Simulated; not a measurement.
Geometry optimisation, DFT PBEsol, scalar-relativistic, plane waves, PAW.

Input:

```yaml
crystal:
  lattice:
    - [0.0, 5.0462, 4.4946]
    - [4.097, 0.0, 4.4946]
    - [4.097, 5.0462, 0.0]
  atoms:
    - { symbol: Si, position: [0.2011, 0.0489, 0.9511] }
    - { symbol: Si, position: [0.2989, 0.4511, 0.0489] }
    - { symbol: Si, position: [0.7989, 0.9511, 0.0489] }
    - { symbol: Si, position: [0.2011, 0.0489, 0.4511] }
    - { symbol: O, position: [0.40475, 0.51385, 0.21975] }
    - { symbol: O, position: [0.26385, 0.15475, 0.61165] }
    - { symbol: O, position: [0.36165, 0.71975, 0.51385] }
    - { symbol: O, position: [0.46975, 0.11165, 0.15475] }
    - { symbol: O, position: [0.09525, 0.98615, 0.28025] }
    - { symbol: O, position: [0.23615, 0.34525, 0.88835] }
    - { symbol: O, position: [0.13835, 0.78025, 0.98615] }
    - { symbol: O, position: [0.03025, 0.38835, 0.34525] }
    - { symbol: Si, position: [0.7011, 0.5489, 0.4511] }
    - { symbol: Si, position: [0.7989, 0.9511, 0.5489] }
    - { symbol: Si, position: [0.2989, 0.4511, 0.5489] }
    - { symbol: Si, position: [0.7011, 0.5489, 0.9511] }
    - { symbol: O, position: [0.90475, 0.01385, 0.71975] }
    - { symbol: O, position: [0.76385, 0.65475, 0.11165] }
    - { symbol: O, position: [0.86165, 0.21975, 0.01385] }
    - { symbol: O, position: [0.96975, 0.61165, 0.65475] }
    - { symbol: O, position: [0.59525, 0.48615, 0.78025] }
    - { symbol: O, position: [0.73615, 0.84525, 0.38835] }
    - { symbol: O, position: [0.63835, 0.28025, 0.48615] }
    - { symbol: O, position: [0.53025, 0.88835, 0.84525] }
    - { symbol: Cu, position: [0.5599465, 0.1784, 0.3314447] }
total_charge: 1
basis:
  ecutwfc: 420.0
kpoints:
  mp_grid: { grid: [2, 2, 2] }
hamiltonian:
  xc: pbesol
  pseudopotentials: { kind: paw, paw: { folder: soft_1 } }
scf:
  occupations: { method: fermi_dirac, width: 0.02 }
  lower_state_search: "off"
relax:
  f_tol: 0.08
  max_steps: 25
  adjacent_minimum: "off"
output:
  write_density: true
  write_potential: true
  elf: true
  volumetric_format: npy
```

Launched with:

```bash
$ dft run input.yaml --threads 1 --pin off --max-ram 3072MiB --backend cpu --events-out ev --progress --plain --runs-dir out
```

Problem. Where does it end, and by what steps?

Solution. The forces met the threshold. Limits of this set-up: coarse k mesh, PAW files made for another functional, a small cell, in which the defect meets its images, charged cell in a uniform background, uncorrected. After 8 steps the energy has fallen by 3.423 eV; O23 moved furthest, 0.29 Å.

```
step  energy less start (eV)  largest force component (eV/Å)  accepted
   0                  0.0000                           6.415       yes
   1                 -2.1282                           3.934       yes
   2                 -3.2330                           1.011       yes
   3                 -3.3746                           0.235       yes
   4                 -3.3950                           0.300       yes
   5                 -3.4050                           0.152       yes
   6                 -3.4146                           0.229       yes
   7                 -3.4220                           0.115       yes
   8                 -3.4230                           0.019       yes
```

```xyz
25
Lattice="0.0000 5.0462 4.4946 4.0970 0.0000 4.4946 4.0970 5.0462 0.0000" Properties=species:S:1:pos:R:3
Si 4.071 5.806 1.102
Si 2.037 1.719 3.366
Si 3.947 4.270 7.839
Si 2.018 3.256 1.123
O 3.081 2.970 4.161
O 3.175 4.412 1.805
O 5.038 4.450 4.863
O 1.034 3.084 2.597
O 5.181 1.910 4.847
O 5.057 5.605 2.583
O 7.203 5.610 4.122
O 2.962 1.950 1.898
Si 4.092 5.869 5.628
Si 6.148 6.876 7.877
Si 4.318 4.231 3.335
Si 6.182 8.260 5.604
O 2.921 8.208 4.118
O 3.103 4.445 6.330
O 0.861 4.399 4.874
O 5.216 8.117 7.059
O 5.226 6.985 4.860
O 4.941 5.696 7.087
O 3.278 5.924 4.177
O 7.095 6.945 6.397
Cu 2.234 4.612 3.536
```

Time of the run: 91 s on 1 thread of Arm Neoverse V1 (shared host), peak memory 0.53 GiB.
